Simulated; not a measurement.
# Si: interstitial B, part 2 of 4

What does interstitial B do to the electrons of Si (I4/mmm host)? The defect is relaxed in a supercell and its densities are compared with the perfect crystal's.

DFT PBE, scalar-relativistic, plane waves, PAW. The steps go on from the part before.

## (4) The neutral defect

Contents of input.yaml:

```yaml
crystal:
  lattice:
    - [6.650888, 6.650889, 3.844771]
    - [-9.976333, 3.325444, 1.922386]
    - [3.325444, -9.976333, 9.611928]
  atoms:
    - { symbol: Si, position: [0.137025378, 0.9552452741, 0.9520582398] }
    - { symbol: Si, position: [0.3829369701, 0.6950542751, 0.703199887], spin: 0.2 }
    - { symbol: Si, position: [0.131192891, 0.7011196917, 0.2040623746] }
    - { symbol: Si, position: [0.631508189, 0.4499195774, 0.4545439572] }
    - { symbol: Si, position: [0.8809369432, 0.2002261311, 0.2066234858] }
    - { symbol: Si, position: [0.3854270326, 0.4559061607, 0.956134645] }
    - { symbol: Si, position: [0.6424062786, 0.2202149825, 0.7087382409] }
    - { symbol: Si, position: [0.1285322536, 0.4506354285, 0.4540261044] }
    - { symbol: Si, position: [0.3832854288, 0.2037267664, 0.2050724488] }
    - { symbol: Si, position: [0.133321291, 0.2047443415, 0.7045104852] }
    - { symbol: Si, position: [0.8810144052, 0.9563112068, 0.4542924476] }
    - { symbol: Si, position: [0.6354586148, 0.950707769, 0.9533189815] }
    - { symbol: Si, position: [0.890687137, 0.7074969405, 0.7054819385] }
    - { symbol: Si, position: [0.3731489912, 0.9452355304, 0.4484524237] }
    - { symbol: Si, position: [0.633392985, 0.7039173403, 0.2044746295] }
    - { symbol: Si, position: [0.8863901959, 0.455665184, 0.9570680223] }
    - { symbol: Si, position: [0.1182993478, 0.5443097419, 0.0458193672] }
    - { symbol: Si, position: [0.3668289809, 0.2997346468, 0.7950114819] }
    - { symbol: Si, position: [0.591597545, 0.0179968339, 0.553135356] }
    - { symbol: Si, position: [0.1150366642, 0.2927503979, 0.2949178213] }
    - { symbol: Si, position: [0.3682275194, 0.045900932, 0.0457849011] }
    - { symbol: Si, position: [0.1127919772, 0.044599178, 0.5440456579] }
    - { symbol: Si, position: [0.8660894808, 0.7957698599, 0.2949512687] }
    - { symbol: Si, position: [0.6177954636, 0.7920317329, 0.7928934384] }
    - { symbol: Si, position: [0.8632795655, 0.542138279, 0.5464293959] }
    - { symbol: Si, position: [0.3643455026, 0.7906155792, 0.2910609951] }
    - { symbol: Si, position: [0.6184569196, 0.5447560216, 0.0456616449] }
    - { symbol: Si, position: [0.1298634269, 0.8040116206, 0.7910668293] }
    - { symbol: Si, position: [0.3630378349, 0.5395594541, 0.5428101732] }
    - { symbol: Si, position: [0.8708262442, 0.2973279794, 0.7985658645] }
    - { symbol: Si, position: [0.6156484632, 0.2923165152, 0.2954386475] }
    - { symbol: Si, position: [0.8676715107, 0.0437156956, 0.0457586499] }
    - { symbol: Si, position: [0.0456468119, 0.1336628882, 0.9551486451] }
    - { symbol: Si, position: [0.316342942, 0.8817455338, 0.6904237674], spin: 0.2 }
    - { symbol: Si, position: [0.542883182, 0.6282076565, 0.4536261166] }
    - { symbol: Si, position: [0.0448189312, 0.8817525619, 0.2037672805] }
    - { symbol: Si, position: [0.2961737049, 0.6350964887, 0.9560558355] }
    - { symbol: Si, position: [0.0369236771, 0.6282938361, 0.4536197722] }
    - { symbol: Si, position: [0.7947399818, 0.3818025472, 0.2062245614] }
    - { symbol: Si, position: [0.5426307266, 0.3891473351, 0.7046659547] }
    - { symbol: Si, position: [0.7821072368, 0.1309966778, 0.4636873398] }
    - { symbol: Si, position: [0.2938167792, 0.3823238901, 0.2051558452] }
    - { symbol: Si, position: [0.5516220452, 0.1349991785, 0.9596029402] }
    - { symbol: Si, position: [0.0451146618, 0.3856728568, 0.7056860975] }
    - { symbol: Si, position: [0.2919853958, 0.129924165, 0.4538422253] }
    - { symbol: Si, position: [0.7959989936, 0.8820337024, 0.7041537119] }
    - { symbol: Si, position: [0.5450584303, 0.88338322, 0.2047442708] }
    - { symbol: Si, position: [0.7964745793, 0.6330378604, 0.9552004086] }
    - { symbol: Si, position: [0.2045874507, 0.617870941, 0.7964458869] }
    - { symbol: Si, position: [0.4521665922, 0.3608470651, 0.5423563177] }
    - { symbol: Si, position: [0.7030986792, 0.113941708, 0.2995914766] }
    - { symbol: Si, position: [0.206373657, 0.3647565134, 0.0449008984] }
    - { symbol: Si, position: [0.4539902086, 0.1247150379, 0.8052560307], spin: 0.2 }
    - { symbol: Si, position: [0.2044555547, 0.11342613, 0.2940542256] }
    - { symbol: Si, position: [0.9585664212, 0.8649248068, 0.0428430718] }
    - { symbol: Si, position: [0.7069644657, 0.8567908862, 0.5424038738] }
    - { symbol: Si, position: [0.95235874, 0.6142774748, 0.2945082509] }
    - { symbol: Si, position: [0.4573565125, 0.8663593514, 0.0447003484] }
    - { symbol: Si, position: [0.710213095, 0.6159539692, 0.7952131765] }
    - { symbol: Si, position: [0.195641017, 0.8593987415, 0.5381549079] }
    - { symbol: Si, position: [0.4548731512, 0.6136478657, 0.2940963979] }
    - { symbol: Si, position: [0.9507496915, 0.3614571059, 0.545320366] }
    - { symbol: Si, position: [0.7087576134, 0.3671153693, 0.0472709656] }
    - { symbol: Si, position: [0.9554037491, 0.1145190432, 0.7947518419] }
    - { symbol: B, position: [0.5089351448, 1.0170620513, 0.6790341948], spin: 0.21 }
magnetization:
  spin_polarized: true
basis:
  ecutwfc: 420
  fft_grid_basis: typed
kpoints:
  mp_grid: { grid: [1, 1, 1] }
hamiltonian:
  xc: pbe
  pseudopotentials: { kind: paw }
scf:
  occupations: { method: gaussian, width: 0.05 }
output:
  forces: true
  stress: false
  eigenvalues: true
  bader: true
  write_density: true
  volumetric_format: npy
  populations: true
```

Launch:

```sh
> dft run input.yaml --threads 4 --pin off --max-ram 10240MiB --backend cpu --events-out ev --progress --plain --runs-dir out
```

Output:

```text
Warning: RAYON_NUM_THREADS=4 ignored (pool sized by the plan → 4); use --threads N
Engine: dft, aarch64-unknown-linux-gnu
Pseudopotentials: kind: paw
Pseudopotential: Si, paw, valence charge 4, recommended cutoff 420 eV (normal), Si.paw
Pseudopotential: B, paw, valence charge 3, recommended cutoff 420 eV (normal), B.paw
Functional definition: PBE
  parameter kappa = 0.804
  parameter beta = 0.06672455060314922
  exchange = pbe_x(kappa = kappa, mu = beta*pi^2/3)
  correlation = pbe_c(beta = beta)
Crystal: 65 atoms, lattice volume = 1360.567 Å³
Basis set: ecut = 420 eV, 26559 PW (Γ), exchange–correlation on 144×144×192 points (8 copies of the dense FFT grid, shifted against one another)
Bands: 195, of which v1, the nominal top of the filled ones, is band 130 counted from 1 (129 counted from 0)
Symmetry: 1 space group operations
Space group: P1 (ITA 1), of the structure as read, at distance tolerance 1.1e-4 Å
Magnetic group: BNS 1.1 (UNI 1), of the structure as read, at distance tolerance 1.1e-4 Å
k-points: 1
Non-local potential: Si, projectors of the file, l = 0: 2, l = 1: 2, l = 2: 2
Non-local potential: B, projectors of the file, l = 0: 2, l = 1: 2, l = 2: 1
PAW form: soft (Blöchl's): semilocal exchange-correlation on the pseudo side does not see the compensation charge
PAW one-centre angular grid: Si, 110 points (default); XC on 64 Gauss nodes
PAW one-centre angular grid: B, 110 points (default); XC on 64 Gauss nodes
Initial density: superposition of atomic densities (chi_scale 0.1, normalization cell)
Starting moments: Σ|m| = 0.81 μB on 4 of 65 sites
Initial wavefunctions: pseudopotential atomic-orbital guess
Functional: x = pbe(κ = 0.804, μ = 0.2195149727645171), c = pbe(β = 0.06672455060314922)
SCF iter   1: F=—  HF=-40844.530176 eV  |F-HF|=—  |Δ(HF+E_count)|=         —  Δρ=2.34e-2 (↑2.31e-2 ↓2.34e-2)  dr2=3.56e1  dr2_m=1.34e-2  M=0.487 μB ∫|m|=0.540 μB  β_m=0.30  ethr=3.10e-3  ⟨swp⟩=6.5  Hψ=1948  notcnv=0  defer=47
preconditioner: auto → Kerker (q_TF=auto, 2.069 Å⁻¹)  [metal: Δε(μ)=0.043 eV  Ē_g=7.900 eV  σ=0.050 eV  W_gap=0.46  n_scr=204 (ndim 8)  ℏωp=16.2 eV  f_vac=0.000  D(μ)=20.56/eV (n_scr^D=104)]
spin=Collinear: Kerker preconditioning applied to the charge; magnetization (m = ρ↑ − ρ↓) channel mixes plain (no charge-response kernel on spin).
SCF iter   2: F=—  HF=-40841.111009 eV  |F-HF|=—  |Δ(HF+E_count)|=    3.42e0  Δρ=1.75e-2 (↑1.74e-2 ↓1.75e-2)  dr2=1.84e1  dr2_m=2.50e-2  M=0.804 μB ∫|m|=0.844 μB  β_m=0.30  ethr=3.10e-3  ⟨swp⟩=2.0  Hψ=466  notcnv=0  defer=57
preconditioner: auto → Resta (q_TF=auto, 2.069 Å⁻¹)  ε∞=5.2  [insulator: Δε(μ)=0.091 eV  Ē_g=7.860 eV  σ=0.050 eV  W_gap=0.80  n_scr=204 (ndim 8)  ℏωp=16.2 eV  f_vac=0.000  D(μ)=9.80/eV (n_scr^D=32)  ε∞_Penn≈5.2]
spin=Collinear: Resta preconditioning applied to the charge; magnetization (m = ρ↑ − ρ↓) channel mixes plain (no charge-response kernel on spin).
[... 7 lines left out ...]
spin-set hold released at iteration 8 (site moments contracting): the magnetisation degrees of freedom join the quasi-Newton model from the next iteration; the mixer history was flushed
[... 4 lines left out ...]
SCF iter  13: F=—  HF=-40836.801658 eV  |F-HF|=—  |Δ(HF+E_count)|=   7.67e-7  Δρ=1.18e-6 (↑9.94e-7 ↓1.18e-6)  dr2=1.71e-7  dr2_m=5.55e-9  M=1.000 μB ∫|m|=1.174 μB  β_m=0.91  ethr=2.63e-10  ⟨swp⟩=3.0  Hψ=534  notcnv=0  defer=118
SCF iter  14: F=—  HF=-40836.801658 eV  |F-HF|=—  |Δ(HF+E_count)|=   3.69e-8  Δρ=4.33e-7 (↑4.02e-7 ↓4.33e-7)  dr2=2.60e-8  dr2_m=7.13e-10  M=1.000 μB ∫|m|=1.174 μB  β_m=0.95  ethr=3.86e-11  ⟨swp⟩=19.5  Hψ=2946  notcnv=0
SCF iter  15: F=-40836.801658 eV  HF=-40836.801658 eV  |F-HF|=1.99e-9  |Δ(HF+E_count)|=   9.79e-9  Δρ=1.59e-7 (↑1.39e-7 ↓1.59e-7)  dr2=4.72e-9  dr2_m=6.49e-11  M=1.000 μB ∫|m|=1.174 μB  ethr=1.00e-11  ⟨swp⟩=3.0  Hψ=916  notcnv=0
SCF 1 converged in 15 iterations: F = -40836.801658 eV  dr2 = 4.72e-9
SCF converged after 15 iterations
Magnetization: 1.0000 μB (130.0000 up, 129.0000 down)
Absolute magnetization: 1.1777 μB (∫|ρ↑−ρ↓|, with the PAW one-centre terms)
[... 114 lines left out ...]
    21     Si      3.9488     0.0048
    22     Si      3.9534     0.0016
    23     Si      3.9348     0.0004
    24     Si      3.9560     0.0013
    25     Si      3.9564     0.0054
    26     Si      3.9518    -0.0006
    27     Si      3.9912     0.0045
    28     Si      3.9574     0.0085
    29     Si      3.9625     0.0206
    30     Si      3.9563    -0.0006
    31     Si      3.9585    -0.0005
    32     Si      3.9594     0.0025
    33     Si      3.7747    -0.0114
    34     Si      3.9591     0.0039
    35     Si      3.9625     0.0014
    36     Si      3.9627     0.0071
    37     Si      3.9649     0.0076
    38     Si      3.9691     0.0092
    39     Si      3.9740     0.0423
    40     Si      3.9931     0.0017
    41     Si      3.9586    -0.0003
    42     Si      3.9671     0.0220
    43     Si      3.9492     0.0020
    44     Si      3.9514     0.0053
    45     Si      3.9541     0.0084
    46     Si      3.9621     0.0002
    47     Si      3.9581     0.0010
    48     Si      3.9857     0.0057
    49     Si      3.9635     0.0066
    50     Si      3.9629     0.0012
    51     Si      3.9613    -0.0000
    52     Si      3.7480    -0.0012
    53     Si      3.9589    -0.0012
    54     Si      3.9539     0.0028
    55     Si      3.9440     0.0218
    56     Si      3.9549     0.0043
    57     Si      3.9581     0.0025
    58     Si      3.9632     0.0135
    59     Si      3.9660     0.0350
    60     Si      3.9643     0.0025
    61     Si      3.9632    -0.0007
    62     Si      3.9634     0.0053
    63     Si      3.9592    -0.0010
    64      B      3.6474     0.5481
  spilling = 0.010813 (of n_electrons = 259.000000)
--- Bader charges: 65 sites ---
  site symbol  charge [e]  shift [e]    m [muB]
     0     Si     -0.0030     0.0001     0.0034
     1     Si      0.0066     0.0014     0.0239
     2     Si      0.0100     0.0014     0.0074
     3     Si      0.0047     0.0003     0.0056
     4     Si      0.0034     0.0003     0.0011
     5     Si      0.0065     0.0017     0.0109
     6     Si      0.2924     0.0026     0.0286
     7     Si     -0.0006     0.0006     0.0037
     8     Si     -0.0003     0.0005     0.0011
     9     Si     -0.0039     0.0005     0.0023
    10     Si      0.0078     0.0024     0.0073
    11     Si     -0.0023     0.0010     0.0033
    12     Si      0.0014     0.0002     0.0023
    13     Si      0.0000     0.0009     0.0270
    14     Si      0.0017     0.0002     0.0019
    15     Si      0.0094     0.0017     0.0118
    16     Si     -0.0022     0.0005     0.0084
    17     Si      0.0307     0.0019     0.0299
    18     Si      0.4934     0.0055     0.0122
    19     Si      0.0031     0.0002     0.0031
    20     Si     -0.0073     0.0016     0.0027
    21     Si      0.0134     0.0011     0.0091
    22     Si      0.0043     0.0001     0.0038
    23     Si      0.0246     0.0010     0.0088
    24     Si     -0.0058     0.0005     0.0021
    25     Si      0.0010     0.0010     0.0084
    26     Si      0.0056     0.0001     0.0009
    27     Si      0.0071     0.0035     0.0057
    28     Si     -0.0009     0.0005     0.0072
    29     Si      0.0327     0.0005     0.0186
    30     Si      0.0028     0.0005    -0.0003
    31     Si     -0.0081     0.0007     0.0001
    32     Si      0.0072     0.0008     0.0022
    33     Si      0.4562     0.0060     0.0144
    34     Si      0.0086     0.0011     0.0043
    35     Si      0.0036     0.0006     0.0015
    36     Si      0.0036     0.0004     0.0076
    37     Si      0.0036     0.0016     0.0097
    38     Si     -0.0040     0.0005     0.0086
    39     Si      0.0123     0.0036     0.0355
    40     Si      0.0080     0.0030     0.0031
    41     Si      0.0082     0.0008     0.0003
    42     Si      0.0427     0.0021     0.0179
    43     Si     -0.0070     0.0026     0.0025
    44     Si      0.0195     0.0015     0.0077
    45     Si      0.0256     0.0020     0.0109
    46     Si      0.0047     0.0008     0.0005
    47     Si      0.0127     0.0016     0.0026
    48     Si     -0.0131     0.0017     0.0061
    49     Si      0.0099     0.0019     0.0079
    50     Si     -0.0030     0.0001     0.0014
    51     Si      0.0030     0.0003     0.0012
    52     Si      0.2952     0.0028     0.0233
    53     Si      0.0039     0.0004     0.0000
    54     Si      0.0075     0.0001     0.0023
    55     Si      0.0090     0.0012     0.0231
    56     Si      0.0184     0.0015     0.0067
    57     Si      0.0110     0.0005     0.0023
    58     Si      0.0043     0.0016     0.0134
    59     Si      0.0098     0.0002     0.0287
    60     Si      0.0028     0.0007     0.0029
    61     Si      0.0130     0.0024     0.0005
    62     Si      0.0112     0.0019     0.0078
    63     Si      0.0050     0.0004    -0.0001
    64      B     -1.9216     0.0349     0.4810
  estimated error of the sums over rays = 5.7e-4 e
```

It took 5 min on 4 threads of Arm Neoverse V1, shared host; peak memory 1.8 GiB.

Spin density, up less down.

Spin density, up less down in a lattice plane of the grid's cell (edges 10.69 and 14.25 Å, at 0.509 of the third edge), which holds B.

Values in 10⁻³ e/Å³, 12 rows by 10 columns:
```
 0.20  2.28  4.81 -0.02  0.17  0.77 -0.06  0.04  0.03  0.51
 1.63 -0.21 -0.45  0.86 -0.11  0.67 -0.05  0.16 -0.10 -0.16
60.22 -2.98  4.76  2.56 -0.43  2.95 -0.14 -0.45 -0.20  5.48
45.79 57.93  3  3.18  0.95  1.23 -0.13  0.05 -0.40 25.71
 2.87  5.51 -0.37  0.24 -0.39  0.01  0.13 -0.05 -0.21 -1.74
 3.04  0.40  0.17  0.51 -0.64  0 -0.11 -0.19  0.19 -0.16
 3.33  0.47  0.10  0.17 -0.22  0 -0.12 -0.11 -0.08  1.40
 0.02 -0.02 -0.05 -0.07 -0.01 -0.06 -0.19 -0.08 -0.05 -0.02
 0.06  0.03  0.12  0.01 -0.01 -0.04 -0.16 -0.06 -0.10  0.00
 0 -0.01 -0.10 -0.05  0 -0.01 -0.04  0.02 -0.04  0.19
 0.30  1.34  0.44  0.08 -0.02 -0.16  0.18  0.25 -0.08  0.00
 0.13  0.51  0.02  0.06  0.16 -0.16  0.31  0.21 -0.07  0.20
```
Columns run along the first of these edges and rows up along the second, over one cell in 10 and 12 even steps from the bottom left corner. Atoms in the plane (fractional): B at (0.02, 0.68).

> What does the spin density show?

- The supercell carries 1.0 μB.
- The unpaired spin is localised: about 60 % lies on the atoms within 3.2 Å of the site, which are 15 % of all atoms; mostly on one B atom 1.0 Å from the site (45 %).

Density of the defect cell less that of the perfect one in a lattice plane of the grid's cell (edges 10.69 and 14.25 Å, at 0.509 of the third edge), which holds B.

Ten even steps from '0' (-0.09 e/Å³) to '9' (0.71 e/Å³):
```
111111111111111111
001111111111111111
100111111111111111
111011111111110011
342001011111110011
773000101111110114
972100111111111126
631111110011111124
200111110011001112
000111111111001112
000111111110101111
011111111111001110
111111111111001111
111111111111111101
111110011111111111
111111111111111111
111111111111111111
111111111111111111
111111111111111101
111101111111111111
```
Columns run along the first of these edges and rows up along the second, over one cell in 18 and 20 even steps from the bottom left corner. Atoms in the plane (fractional): B at (0.02, 0.68).

(Continued in part 3 of 4.)
